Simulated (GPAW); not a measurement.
Runs of GPAW 26.7.0 on Cu3O2. The structure is tetragonal, space group I4/mmm (No. 139). Conventional cell: a = 4.046 Å, b = 4.046 Å, c = 7.347 Å, α = 90.00°, β = 90.00°, γ = 90.00°. Cu (site symmetry 4/mmm) has 4 O at 2.02 Å as nearest neighbours. Around Cu (site symmetry -4m2) lie 2 O at 1.84 Å. Around O (site symmetry mmm) lie 4 Cu at 1.84 to 2.02 Å. The cell comes from a database or a generator and needn't be the stable form of this composition.

```csv
task,level,potentials or basis,k mesh,band path,band points,mesh quality,gap on the mesh (eV),pressure (GPa)
single point,TB-mBJ,"GPAW PAW data sets for LDA (gpaw-data 1.2.1), pw",6 × 6 × 6,-,-,coarse,none,-
band structure,PBEsol,"PAW data sets generated in the run's folder for this functional, pw",6 × 6 × 6,"GXYSGZS1NPY1Z,XP",80,coarse,-,-3.8
band structure,PBE,"GPAW PAW data sets (gpaw-data 1.2.1), pw",6 × 6 × 6,"GXYSGZS1NPY1Z,XP",80,coarse,-,2.8
single point,PBEsol,"PAW data sets generated in the run's folder for this functional, pw",9 × 9 × 9,-,-,not flagged,none,(a)
```

Alike in all rows: no spin polarisation; cell as given; cutoff (eV) 800; smearing fermi-dirac 0.05 eV.

**Question.** Fill in the values left out.

**Answer.** (a) -3.9.

Caveats: some runs use coarse meshes; an odd number of electrons without spin polarisation forces a metal; a magnetic or distorted state may lie lower; the run has no spin polarisation; semilocal functionals often make such compounds metallic where correlation or magnetic order opens a gap, which also shifts bond lengths; with this Cu data set, volumes or pressures lay over 1.5 % or 2 GPa off other programs in two to four cells of ten (some runs); a model potential gives levels but no total energy (some runs); the PAW data sets were made with another functional, which shifts forces and pressure a little (some runs).

A k mesh can miss the band edges.

A gap of «none» marks a metal or a gap under the smearing width.

Not every run made on this cell is shown here.

Wall-clock times with 5 atoms in the input: PBE band structure, 3.8 min; TB-mBJ single point, 5.6 min; PBEsol single point, 6.9 min; PBEsol band structure, 7.6 min. They ran on one thread of Arm Neoverse V2 or Intel Xeon at 2.5 GHz (Skylake/Cascade Lake). Each time covers all that its run computed. The hosts were shared with other jobs, which can slow a run.
